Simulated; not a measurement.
# LiCl: structure types compared, part 3 of 3

Aim: relax 2 candidate structures of LiCl by the same steps and rank them by energy.

DFT PBE, scalar-relativistic, plane waves, PAW. The steps go on from the part before.

## 7. Coarse relaxation (candidate B)

input.yaml reads:

```yaml
crystal:
  lattice:
    - [1.7618082769, -6.9091133691, 0.0]
    - [1.7618082769, 6.9091133691, 0.0]
    - [0.0, 0.0, 3.5271358366]
  atoms:
    - { symbol: Li, position: [0.6706402465, 0.3293597535, 0.25] }
    - { symbol: Li, position: [0.3293597535, 0.6706402465, 0.75] }
    - { symbol: Cl, position: [0.849371367, 0.150628633, 0.25] }
    - { symbol: Cl, position: [0.150628633, 0.849371367, 0.75] }
basis:
  ecutwfc: 420
kpoints:
  mp_grid: { grid: [6, 6, 6] }
hamiltonian:
  xc: pbe
scf:
  occupations: { method: gaussian, width: 0.1 }
  lower_state_search: "off"
output:
  forces: true
  stress: true
  eigenvalues: true
relax:
  adjacent_minimum: "off"
  f_tol: 0.04
  max_steps: 70
  cell: { stress_tol: 0.4 }
```

Launch:

```bash
$ dft run input.yaml --threads 1 --pin off --max-ram 2560MiB --backend cpu --events-out ev --progress --plain --runs-dir out
```

Output:

```text
Warning: RAYON_NUM_THREADS=1 ignored (pool sized by the plan → 1); use --threads N
basis.fft_grid_basis auto: the FFT boxes are laid along the combinations [[1, 1, 0], [0, 1, 0], [0, 0, 1]] of the cell's own vectors, 3.524, 7.130 and 3.527 Å long. The dense box has 24×48×24 points. Along the cell's own vectors, as sized, it would have 48×48×24, 2.00 times as many. Of the 8 symmetry operations that the crystal satisfies within crystal.symmetry.tolerance (time reversal apart; of a slab, those that keep its plane) the dense box along the cell's own vectors carries 8, and the one as laid loses 4 of those. basis.fft_grid_basis: typed keeps the cell's own vectors: state it where this run's energies or levels are differenced outside the engine with another run's, or held beside a run that keeps those vectors.
Engine: dft, aarch64-unknown-linux-gnu
Pseudopotentials: kind: paw
Pseudopotential: Li, paw, valence charge 3, recommended cutoff 420 eV (normal), Li.paw
Pseudopotential: Cl, paw, valence charge 7, recommended cutoff 420 eV (normal), Cl.paw
Functional definition: PBE
  parameter kappa = 0.804
  parameter beta = 0.06672455060314922
  exchange = pbe_x(kappa = kappa, mu = beta*pi^2/3)
  correlation = pbe_c(beta = beta)
Crystal: 4 atoms, lattice volume = 85.868 Å³
Basis set: ecut = 420 eV, 1693 PW (Γ), FFT grids on a1+a2, a2, a3, exchange–correlation on 48×96×48 points (8 copies of the dense FFT grid, shifted against one another)
Bands: 14, of which v1, the nominal top of the filled ones, is band 10 counted from 1 (9 counted from 0)
Symmetry: 8 space group operations
Space group: Cmcm (ITA 63), of the structure as read, at distance tolerance 4.4e-5 Å
k-points: 52 of 216
Non-local potential: Li, projectors of the file, l = 0: 3, l = 1: 2, l = 2: 1
Non-local potential: Cl, projectors of the file, l = 0: 2, l = 1: 2, l = 2: 2
PAW form: soft (Blöchl's): semilocal exchange-correlation on the pseudo side does not see the compensation charge
PAW one-centre angular grid: Li, 110 points (default); XC on 64 Gauss nodes
PAW one-centre angular grid: Cl, 110 points (default); XC on 64 Gauss nodes
Initial density: superposition of atomic densities (neutral atoms: chi_scale 0, normalization atom), corrected by the library's trained network
Initial wavefunctions: pseudopotential atomic-orbital guess
Functional: x = pbe(κ = 0.804, μ = 0.2195149727645171), c = pbe(β = 0.06672455060314922)
SCF iter   1: F=—  HF=-2575.538602 eV  |F-HF|=—  |Δ(HF+E_count)|=         —  Δρ=6.30e-4  dr2=1.83e-4  ethr=1.77e-3  ⟨swp⟩=5.1  Hψ=3865  notcnv=0
preconditioner: auto → none  [insulator: Δε(μ)=5.657 eV  Ē_g=12.500 eV  σ=0.100 eV  W_gap=1.00  n_scr=14 (ndim 8)  ℏωp=16.0 eV  f_vac=0.175  D(μ)=0.00/eV (n_scr^D=0)  ε∞_Penn≈2.6]
SCF iter   2: F=—  HF=-2575.538224 eV  |F-HF|=—  |Δ(HF+E_count)|=   3.77e-4  Δρ=3.04e-4  dr2=7.65e-5  ethr=9.13e-7  ⟨swp⟩=2.7  Hψ=1733  notcnv=0
SCF iter   3: F=—  HF=-2575.538069 eV  |F-HF|=—  |Δ(HF+E_count)|=   1.55e-4  Δρ=1.34e-4  dr2=7.94e-6  ethr=3.82e-7  ⟨swp⟩=2.0  Hψ=1040  notcnv=0
SCF iter   4: F=—  HF=-2575.538069 eV  |F-HF|=—  |Δ(HF+E_count)|=   2.80e-7  Δρ=3.63e-5  dr2=8.88e-7  ethr=3.97e-8  ⟨swp⟩=2.0  Hψ=1144  notcnv=0
iter 5 did not close the SCF: its close was put off for the readings that it lacked (scf_convergence_deferred on its scf_iter line)
SCF iter   5: F=-2575.538069 eV  HF=-2575.538069 eV  |F-HF|=3.33e-8  |Δ(HF+E_count)|=   1.87e-7  Δρ=8.37e-6  dr2=5.66e-8  ethr=4.44e-9  ⟨swp⟩=2.1  Hψ=1023  notcnv=0
SCF iter   6: F=-2575.538069 eV  HF=-2575.538069 eV  |F-HF|=6.02e-9  |Δ(HF+E_count)|=   8.59e-9  Δρ=2.16e-6  dr2=7.40e-9  ethr=2.83e-10  ⟨swp⟩=2.0  Hψ=2541  notcnv=0
SCF 1 converged in 6 iterations: F = -2575.538069 eV  dr2 = 7.40e-9
relax step   1: F+E_penalty+E_count = -2575.53806902 eV  Δ(F+E_penalty+E_count) = +0.000e0 eV  max|allowed force component| = 5.115e-3 eV/Å  Δτ_max = 0.0000 Å  P = -0.002 GPa  Ω = 85.868 Å³  (6 SCF iters, dr2 threshold 1.00e-7 eV, accepted)
Initial density: handed on by an earlier stage of this run
Initial wavefunctions: pseudopotential atomic-orbital guess (no wavefunctions were taken with the density)
iter 1 solved again at ethr=3.17e-7 eV; its pass at ethr=3.10e-3 eV (dr2=6.34e-5 eV) is discarded
SCF iter   1: F=—  HF=-2575.538190 eV  |F-HF|=—  |Δ(HF+E_count)|=         —  Δρ=6.18e-6  dr2=2.46e-8  ethr=3.17e-7  ⟨swp⟩=2.6  Hψ=5738  notcnv=0
eigensolver tolerance schedule: the retry pair's looser diagonalisation over-reported the residual by 2572.59 of it (diagonalisation noise at 0.36 of the residual, at the tolerance the schedule requests for it); recorded, not acted on — ethr = c·dr2/N_el stays at c = 1.0e-1
preconditioner: auto → none  [insulator: Δε(μ)=5.655 eV  Ē_g=12.498 eV  σ=0.100 eV  W_gap=1.00  n_scr=14 (ndim 8)  ℏωp=16.0 eV  f_vac=0.176  D(μ)=0.00/eV (n_scr^D=0)  ε∞_Penn≈2.6]
SCF iter   2: F=—  HF=-2575.538069 eV  |F-HF|=—  |Δ(HF+E_count)|=   1.21e-4  Δρ=3.47e-6  dr2=1.64e-8  ethr=1.23e-10  ⟨swp⟩=3.5  Hψ=1661  notcnv=0
SCF iter   3: F=—  HF=-2575.538069 eV  |F-HF|=—  |Δ(HF+E_count)|=   1.63e-9  Δρ=1.79e-6  dr2=3.01e-9  ethr=8.19e-11  ⟨swp⟩=2.2  Hψ=1030  notcnv=0
SCF iter   4: F=-2575.538069 eV  HF=-2575.538069 eV  |F-HF|=5.49e-10  |Δ(HF+E_count)|=   1.13e-9  Δρ=8.61e-7  dr2=4.99e-10  ethr=1.28e-11  ⟨swp⟩=4.7  Hψ=2648  notcnv=0
SCF 2 converged in 4 iterations: F = -2575.538069 eV  dr2 = 4.99e-10
relax step   2: F+E_penalty+E_count = -2575.53806902 eV  Δ(F+E_penalty+E_count) = -3.677e-9 eV  max|allowed force component| = 5.071e-3 eV/Å  Δτ_max = 0.0000 Å  P = -0.002 GPa  Ω = 85.868 Å³  stress off target by 8.21e-2 GPa  SCF on the basis re-selected at this cell (its energy is not comparable with the rows above)  (4 SCF iters)
basis re-selected at this cell: Δ(F+E_penalty+E_count) = -3.677e-9 eV, ΔP = +0.000 GPa vs the last step (what re-selecting the basis moved, of the pressure what is left beyond the Pulay correction that the steps carried, after the strain that the cell walked since its last selection, with what the two solves' SCF thresholds leave and, on support functions, any second-order correction that the steps lacked; it is no measure of the basis error at this ecutwfc). This SCF's stress stands 8.21e-2 GPa from its target on what of the cell is left free (relax.cell.stress_tol is 4.00e-1 GPa) and its largest allowed force component is 5.07e-3 eV/Å (relax.f_tol is 4.00e-2 eV/Å): within both
SCF converged after 4 iterations
Free energy (F): -2575.538069 eV
Harris-Foulkes:  -2575.538069 eV  (|F-HF|=5.49e-10)
Internal energy: -2575.538069 eV  (E = F + TS)
E sigma→0 (E₀):  -2575.538069 eV
Fermi energy:    2.624162 eV
--- Per-component energies (eV) ---
  E_band       = -242.863587
  E_kinetic    = 367.142564
  E_local      = -959.193407  (includes V_loc(G=0)·N_el)
  E_nonlocal   = -9.463166
  E_hartree    = 325.782225
  E_xc         = -237.062633
  E_vxc        = -273.437991  (∫ρ·V_xc dr)
  E_paw        = -1360.854514  (= ΣΔE_a)
  E_vpaw       = -19.476341  (= ΣTr[D̂ρ^β])
  E_aug_tail   = 0.000210  (compensation charges beyond the density's cutoff)
  E_ewald      = -701.889349
  E_smearing   = -0.000000  (= −TS)
  E_closure    = -0.000000  (closes the sum)
  Σ components = -2575.538069   (vs F -2575.538069, Δ=0.00e0)
--- Forces (eV/Å), atoms counted from 1 ---
  atom   1  Li     0.00000000     0.00201920     0.00000000
  atom   2  Li     0.00000000    -0.00201920     0.00000000
  atom   3  Cl     0.00000000    -0.00507118     0.00000000
  atom   4  Cl     0.00000000     0.00507118     0.00000000
  max |Σ_I F_I| component: 0.00e0 eV/Å
--- Stress (GPa, compression-positive) ---
       -0.082124       0.000000       0.000000
        0.000000       0.062621       0.000000
        0.000000       0.000000       0.012563
  P = ⅓ Tr σ = -0.0023 GPa (-0.023 kbar)
--- Band table (eV; the first three rows and the last of 52) ---
  k-point 0: bands = ["-43.6987", "-43.6934", "-13.3491", "-12.9756", "-2.4491", "-0.8712", "-0.8453", "-0.5440", "-0.3759", "-0.3564", "5.4504", "7.9395", "8.7931", "9.7618"]
  k-point 1: bands = ["-43.6980", "-43.6934", "-13.2718", "-12.9415", "-2.2981", "-1.4500", "-0.9101", "-0.7347", "-0.4786", "-0.3169", "5.9612", "7.9383", "9.3454", "9.4502"]
  k-point 2: bands = ["-43.6963", "-43.6937", "-13.0906", "-12.8911", "-2.2628", "-2.1928", "-1.5134", "-0.6314", "-0.4737", "-0.2176", "6.9916", "7.4938", "8.3476", "9.3512"]
  k-point 51: bands = ["-43.6947", "-43.6947", "-12.9304", "-12.9304", "-2.6165", "-2.6165", "-0.9251", "-0.9251", "-0.2500", "-0.2500", "6.6526", "6.6526", "8.8100", "8.8100"]
--- Relaxed structure (1 steps of the walk, 1 accepted, 1 SCFs on fresh bases) ---
  F+E_penalty+E_count = -2575.53806902 eV   max|allowed force component| = 5.071e-3 eV/Å   (the final SCF, on the basis selected at the relaxed cell)
  cell:  # Å, volume = 85.8684 Å³
    - [1.7618082769, -6.9091133691, 0.0]
    - [1.7618082769, 6.9091133691, 0.0]
    - [0.0, 0.0, 3.5271358366]
  atoms:
    - { symbol: Li, position: [0.6706402465000001, 0.32935975350000013, 0.24999999999999997] }
    - { symbol: Li, position: [0.32935975350000013, 0.6706402465000001, 0.75] }
    - { symbol: Cl, position: [0.8493713670000002, 0.15062863300000007, 0.24999999999999997] }
    - { symbol: Cl, position: [0.15062863300000007, 0.8493713670000002, 0.75] }
```

It took 7.5 s on 1 thread of Arm Neoverse V2, shared host; peak memory 0.35 GiB.

Relaxation path:

```
step  E - E(step 1) (eV/cell)  largest force component (eV/Å)  pressure (GPa)  volume (Å³)
   1                   0.0000                          0.0051            0.00        85.87
   2                   0.0000                          0.0051            0.00        85.87
```

Step 1 is the start. Step 2 repeats the geometry before it on a plane-wave basis chosen anew for that cell, so its energy need not be comparable with the rows above.

Lengths and angles in the start's conventional setting:

|  | before | after | change |
| --- | --- | --- | --- |
| a (Å) | 3.524 | 3.524 | 0.0 % |
| b (Å) | 13.818 | 13.818 | 0.0 % |
| c (Å) | 3.527 | 3.527 | 0.0 % |
| volume (Å³/atom) | 21.47 | 21.47 | 0.0 % |
| shortest distance (Å) | 2.470 | 2.470 | 0.0 % |
| space group (0.01 Å) | Cmcm | Cmcm | same |

The run keeps the 8 symmetry operations of the start, so it could not have lowered the symmetry.

## 8. The relaxation (candidate B)

Edit input.yaml of step 7 so:

```diff
@@ -13,3 +13,3 @@
 kpoints:
-  mp_grid: { grid: [6, 6, 6] }
+  mp_grid: { grid: [8, 8, 6] }
 hamiltonian:
@@ -17,4 +17,3 @@
 scf:
-  occupations: { method: gaussian, width: 0.1 }
-  lower_state_search: "off"
+  occupations: { method: gaussian, width: 0.02 }
 output:
@@ -25,4 +24,4 @@
   adjacent_minimum: "off"
-  f_tol: 0.04
-  max_steps: 70
-  cell: { stress_tol: 0.4 }
+  f_tol: 0.01
+  max_steps: 80
+  cell: { stress_tol: 0.05 }
```

Launch:

```bash
$ dft run input.yaml --threads 1 --pin off --max-ram 2560MiB --backend cpu --events-out ev --progress --plain --runs-dir out
```

Output:

```text
Warning: RAYON_NUM_THREADS=1 ignored (pool sized by the plan → 1); use --threads N
basis.fft_grid_basis auto: the FFT boxes are laid along the combinations [[1, 1, 0], [0, 1, 0], [0, 0, 1]] of the cell's own vectors, 3.524, 7.130 and 3.527 Å long. The dense box has 24×48×24 points. Along the cell's own vectors, as sized, it would have 48×48×24, 2.00 times as many. Of the 8 symmetry operations that the crystal satisfies within crystal.symmetry.tolerance (time reversal apart; of a slab, those that keep its plane) the dense box along the cell's own vectors carries 8, and the one as laid loses 4 of those. basis.fft_grid_basis: typed keeps the cell's own vectors: state it where this run's energies or levels are differenced outside the engine with another run's, or held beside a run that keeps those vectors.
[... 9 set-up lines as earlier in the session ...]
Crystal: 4 atoms, lattice volume = 85.868 Å³
Basis set: ecut = 420 eV, 1693 PW (Γ), FFT grids on a1+a2, a2, a3, exchange–correlation on 48×96×48 points (8 copies of the dense FFT grid, shifted against one another)
Bands: 14, of which v1, the nominal top of the filled ones, is band 10 counted from 1 (9 counted from 0)
[... 2 set-up lines as earlier in the session ...]
k-points: 84 of 384
[... 8 set-up lines as earlier in the session ...]
SCF iter   1: F=—  HF=-2575.538530 eV  |F-HF|=—  |Δ(HF+E_count)|=         —  Δρ=6.31e-4  dr2=1.78e-4  ethr=1.77e-3  ⟨swp⟩=5.9  Hψ=6229  notcnv=0
preconditioner: auto → none  [insulator: Δε(μ)=5.649 eV  Ē_g=12.497 eV  σ=0.020 eV  W_gap=1.00  n_scr=14 (ndim 8)  ℏωp=16.0 eV  f_vac=0.175  D(μ)=0.00/eV (n_scr^D=0)  ε∞_Penn≈2.6]
SCF iter   2: F=—  HF=-2575.538329 eV  |F-HF|=—  |Δ(HF+E_count)|=   2.01e-4  Δρ=2.92e-4  dr2=7.01e-5  ethr=8.91e-7  ⟨swp⟩=3.5  Hψ=3534  notcnv=0
SCF iter   3: F=—  HF=-2575.538173 eV  |F-HF|=—  |Δ(HF+E_count)|=   1.56e-4  Δρ=1.28e-4  dr2=7.10e-6  ethr=3.51e-7  ⟨swp⟩=2.0  Hψ=1685  notcnv=0
SCF iter   4: F=—  HF=-2575.538173 eV  |F-HF|=—  |Δ(HF+E_count)|=   4.24e-8  Δρ=3.81e-5  dr2=7.93e-7  ethr=3.55e-8  ⟨swp⟩=2.1  Hψ=1829  notcnv=0
SCF iter   5: F=—  HF=-2575.538174 eV  |F-HF|=—  |Δ(HF+E_count)|=   4.79e-7  Δρ=1.35e-5  dr2=2.89e-7  ethr=3.96e-9  ⟨swp⟩=2.0  Hψ=1680  notcnv=0
SCF iter   6: F=-2575.538174 eV  HF=-2575.538174 eV  |F-HF|=1.30e-8  |Δ(HF+E_count)|=   5.17e-8  Δρ=6.30e-6  dr2=2.73e-8  ethr=5.00e-10  ⟨swp⟩=2.3  Hψ=4033  notcnv=0
SCF 1 converged in 6 iterations: F = -2575.538174 eV  dr2 = 2.73e-8
relax step   1: F+E_penalty+E_count = -2575.53817376 eV  Δ(F+E_penalty+E_count) = +0.000e0 eV  max|allowed force component| = 5.083e-3 eV/Å  Δτ_max = 0.0000 Å  P = -0.003 GPa  Ω = 85.868 Å³  (6 SCF iters, dr2 threshold 1.00e-7 eV, accepted)
Crystal: 4 atoms, lattice volume = 85.875 Å³
[... 2 set-up lines as earlier in the session ...]
iter 1 solved again at ethr=5.27e-8 eV; its pass at ethr=3.10e-3 eV (dr2=1.05e-5 eV) is discarded
SCF iter   1: F=—  HF=-2575.538350 eV  |F-HF|=—  |Δ(HF+E_count)|=         —  Δρ=1.08e-4  dr2=4.92e-6  ethr=5.27e-8  ⟨swp⟩=3.0  Hψ=7849  notcnv=0
preconditioner: auto → none  [insulator: Δε(μ)=5.653 eV  Ē_g=12.495 eV  σ=0.020 eV  W_gap=1.00  n_scr=14 (ndim 8)  ℏωp=16.0 eV  f_vac=0.176  D(μ)=0.00/eV (n_scr^D=0)  ε∞_Penn≈2.6]
SCF iter   2: F=—  HF=-2575.538223 eV  |F-HF|=—  |Δ(HF+E_count)|=   1.27e-4  Δρ=5.06e-5  dr2=9.87e-7  ethr=2.46e-8  ⟨swp⟩=2.0  Hψ=2016  notcnv=0
SCF iter   3: F=—  HF=-2575.538224 eV  |F-HF|=—  |Δ(HF+E_count)|=   9.10e-7  Δρ=1.80e-5  dr2=2.97e-7  ethr=4.94e-9  ⟨swp⟩=2.0  Hψ=1662  notcnv=0
SCF iter   4: F=-2575.538224 eV  HF=-2575.538224 eV  |F-HF|=5.48e-10  |Δ(HF+E_count)|=   2.86e-8  Δρ=2.14e-6  dr2=3.38e-9  ethr=9.10e-11  ⟨swp⟩=3.0  Hψ=4745  notcnv=0
SCF 2 converged in 4 iterations: F = -2575.538224 eV  dr2 = 3.38e-9
relax step   2: F+E_penalty+E_count = -2575.53822418 eV  Δ(F+E_penalty+E_count) = -5.042e-5 eV  max|allowed force component| = 3.418e-3 eV/Å  Δτ_max = 0.0013 Å  P = +0.000 GPa  Ω = 85.875 Å³  energy of the carried Pulay correction = -5.087e-8 eV  (4 SCF iters, dr2 threshold 1.82e-8 eV, accepted)
[... 1 set-up line as earlier in the session ...]
iter 1 solved again at ethr=3.98e-7 eV; its pass at ethr=3.10e-3 eV (dr2=7.97e-5 eV) is discarded
SCF iter   1: F=—  HF=-2575.538354 eV  |F-HF|=—  |Δ(HF+E_count)|=         —  Δρ=6.63e-6  dr2=3.37e-8  ethr=3.98e-7  ⟨swp⟩=3.0  Hψ=9545  notcnv=0
eigensolver tolerance schedule: the retry pair's looser diagonalisation over-reported the residual by 2363.60 of it (diagonalisation noise at 0.44 of the residual, at the tolerance the schedule requests for it); recorded, not acted on — ethr = c·dr2/N_el stays at c = 1.0e-1
preconditioner: auto → none  [insulator: Δε(μ)=5.652 eV  Ē_g=12.494 eV  σ=0.020 eV  W_gap=1.00  n_scr=14 (ndim 8)  ℏωp=16.0 eV  f_vac=0.176  D(μ)=0.00/eV (n_scr^D=0)  ε∞_Penn≈2.6]
SCF iter   2: F=—  HF=-2575.538224 eV  |F-HF|=—  |Δ(HF+E_count)|=   1.30e-4  Δρ=3.46e-6  dr2=1.93e-8  ethr=1.69e-10  ⟨swp⟩=3.4  Hψ=2525  notcnv=0
SCF iter   3: F=—  HF=-2575.538224 eV  |F-HF|=—  |Δ(HF+E_count)|=   1.69e-8  Δρ=1.86e-6  dr2=2.38e-9  ethr=9.64e-11  ⟨swp⟩=2.2  Hψ=1584  notcnv=0
SCF iter   4: F=—  HF=-2575.538224 eV  |F-HF|=—  |Δ(HF+E_count)|=   3.38e-8  Δρ=9.65e-7  dr2=4.23e-10  ethr=1.19e-11  ⟨swp⟩=2.5  Hψ=1714  notcnv=0
SCF iter   5: F=-2575.538224 eV  HF=-2575.538224 eV  |F-HF|=2.21e-10  |Δ(HF+E_count)|=   1.67e-8  Δρ=1.89e-7  dr2=3.20e-11  ethr=1.00e-12  ⟨swp⟩=3.0  Hψ=4845  notcnv=0
SCF 3 converged in 5 iterations: F = -2575.538224 eV  dr2 = 3.20e-11
relax step   3: F+E_penalty+E_count = -2575.53822422 eV  Δ(F+E_penalty+E_count) = -3.276e-8 eV  max|allowed force component| = 3.388e-3 eV/Å  Δτ_max = 0.0000 Å  P = +0.000 GPa  Ω = 85.875 Å³  stress off target by 3.74e-2 GPa  SCF on the basis re-selected at this cell (its energy is not comparable with the rows above)  (5 SCF iters)
basis re-selected at this cell: Δ(F+E_penalty+E_count) = -3.276e-8 eV, ΔP = +0.000 GPa vs the last step (what re-selecting the basis moved, of the pressure what is left beyond the Pulay correction that the steps carried, after the strain that the cell walked since its last selection, with what the two solves' SCF thresholds leave and, on support functions, any second-order correction that the steps lacked; it is no measure of the basis error at this ecutwfc). This SCF's stress stands 3.74e-2 GPa from its target on what of the cell is left free (relax.cell.stress_tol is 5.00e-2 GPa) and its largest allowed force component is 3.39e-3 eV/Å (relax.f_tol is 1.00e-2 eV/Å): within both
SCF converged after 5 iterations
Free energy (F): -2575.538224 eV
Harris-Foulkes:  -2575.538224 eV  (|F-HF|=2.21e-10)
Internal energy: -2575.538224 eV  (E = F + TS)
E sigma→0 (E₀):  -2575.538224 eV
Fermi energy:    2.625484 eV
--- Per-component energies (eV) ---
  E_band       = -242.905250
  E_kinetic    = 367.144613
  E_local      = -959.572132  (includes V_loc(G=0)·N_el)
  E_nonlocal   = -9.462621
  E_hartree    = 325.949810
  E_xc         = -237.063575
  E_vxc        = -273.439244  (∫ρ·V_xc dr)
  E_paw        = -1360.854251  (= ΣΔE_a)
  E_vpaw       = -19.475826  (= ΣTr[D̂ρ^β])
  E_aug_tail   = 0.000210  (compensation charges beyond the density's cutoff)
  E_ewald      = -701.680279
  E_smearing   = -0.000000  (= −TS)
  E_closure    = -0.000000  (closes the sum)
  Σ components = -2575.538224   (vs F -2575.538224, Δ=0.00e0)
--- Forces (eV/Å), atoms counted from 1 ---
  atom   1  Li     0.00000000     0.00338850     0.00000000
  atom   2  Li     0.00000000    -0.00338850     0.00000000
  atom   3  Cl     0.00000000     0.00049938     0.00000000
  atom   4  Cl     0.00000000    -0.00049938     0.00000000
  max |Σ_I F_I| component: 1.08e-19 eV/Å
--- Stress (GPa, compression-positive) ---
       -0.008914       0.000000       0.000000
        0.000000       0.037360       0.000000
        0.000000       0.000000      -0.027663
  P = ⅓ Tr σ = 0.0003 GPa (0.003 kbar)
--- Band table (eV; the first three rows and the last of 84) ---
  k-point 0: bands = ["-43.6998", "-43.6945", "-13.3512", "-12.9795", "-2.4514", "-0.8809", "-0.8349", "-0.5479", "-0.3692", "-0.3672", "5.4515", "7.9360", "8.7960", "9.7545"]
  k-point 1: bands = ["-43.6991", "-43.6945", "-13.2744", "-12.9457", "-2.3008", "-1.4571", "-0.9186", "-0.7249", "-0.4833", "-0.3105", "5.9631", "7.9431", "9.3404", "9.4408"]
  k-point 2: bands = ["-43.6974", "-43.6948", "-13.0942", "-12.8958", "-2.2667", "-2.1964", "-1.5182", "-0.6363", "-0.4656", "-0.2117", "6.9958", "7.4971", "8.3453", "9.3514"]
  k-point 83: bands = ["-43.6958", "-43.6958", "-12.9350", "-12.9350", "-2.6190", "-2.6190", "-0.9304", "-0.9304", "-0.2436", "-0.2436", "6.6527", "6.6527", "8.8149", "8.8149"]
--- Relaxed structure (2 steps of the walk, 2 accepted, 1 SCFs on fresh bases) ---
  F+E_penalty+E_count = -2575.53822422 eV   max|allowed force component| = 3.388e-3 eV/Å   (the final SCF, on the basis selected at the relaxed cell)
  cell:  # Å, volume = 85.8754 Å³
    - [1.7593115131037873, -6.914475209063108, 0.0]
    - [1.7593115131037873, 6.914475209063108, 0.0]
    - [0.0, 0.0, 3.529690524777148]
  atoms:
    - { symbol: Li, position: [0.6707346682078432, 0.3292653317921567, 0.25] }
    - { symbol: Li, position: [0.3292653317921567, 0.6707346682078432, 0.75] }
    - { symbol: Cl, position: [0.8494311559761787, 0.15056884402382137, 0.25] }
    - { symbol: Cl, position: [0.15056884402382137, 0.8494311559761787, 0.75] }
```

Wall time 18 s (1 thread of Arm Neoverse V2, shared host); peak memory 0.37 GiB.

Step by step:

| step | E - E(step 1) (eV/cell) | largest force component (eV/Å) | pressure (GPa) | volume (Å³) |
| --- | --- | --- | --- | --- |
| 1 | 0.0000 | 0.0051 | 0.00 | 85.87 |
| 2 | -0.0001 | 0.0034 | 0.00 | 85.88 |
| 3 | -0.0001 | 0.0034 | 0.00 | 85.88 |

Step 1 is the start. Step 3 repeats the geometry before it on a plane-wave basis chosen anew for that cell, so its energy need not be comparable with the rows above.

Lengths and angles in the start's conventional setting:

|  | before | after | change |
| --- | --- | --- | --- |
| a (Å) | 3.524 | 3.519 | -0.1 % |
| b (Å) | 13.818 | 13.829 | +0.1 % |
| c (Å) | 3.527 | 3.530 | +0.1 % |
| volume (Å³/atom) | 21.47 | 21.47 | 0.0 % |
| shortest distance (Å) | 2.470 | 2.471 | +0.1 % |
| space group (0.01 Å) | Cmcm | Cmcm | same |

The run keeps the 8 symmetry operations of the start, so it could not have lowered the symmetry.

## 9. What came out

This closing draws on all 3 parts.

Formation energies count from the elements, computed with the same settings in runs not shown here.

```
candidate                                                              start  space group at the end  atoms  volume (Å³/atom)  energy above the lowest (meV/atom)  gap on the mesh (eV)  formation energy (eV/atom)
        A  structure listed in a database for this formula (P6_3mc, No. 186)                  P6_3mc      4             20.98                                 0.0                  5.94                      -1.878
        B                                           CaSi type (Cmcm, No. 63)                    Cmcm      4             21.47                                58.3                  5.65                      -1.819
```

**Reading.** The lowest is A, in P6_3mc; B follows 58 meV/atom higher. The ranking holds among these candidates alone. With -1.88 eV/atom the lowest lies under the elements, which doesn't yet make it stable against other compounds of them.

These are semilocal Kohn-Sham gaps, which aren't the measured quantity. Such gaps usually fall short of the measured ones.
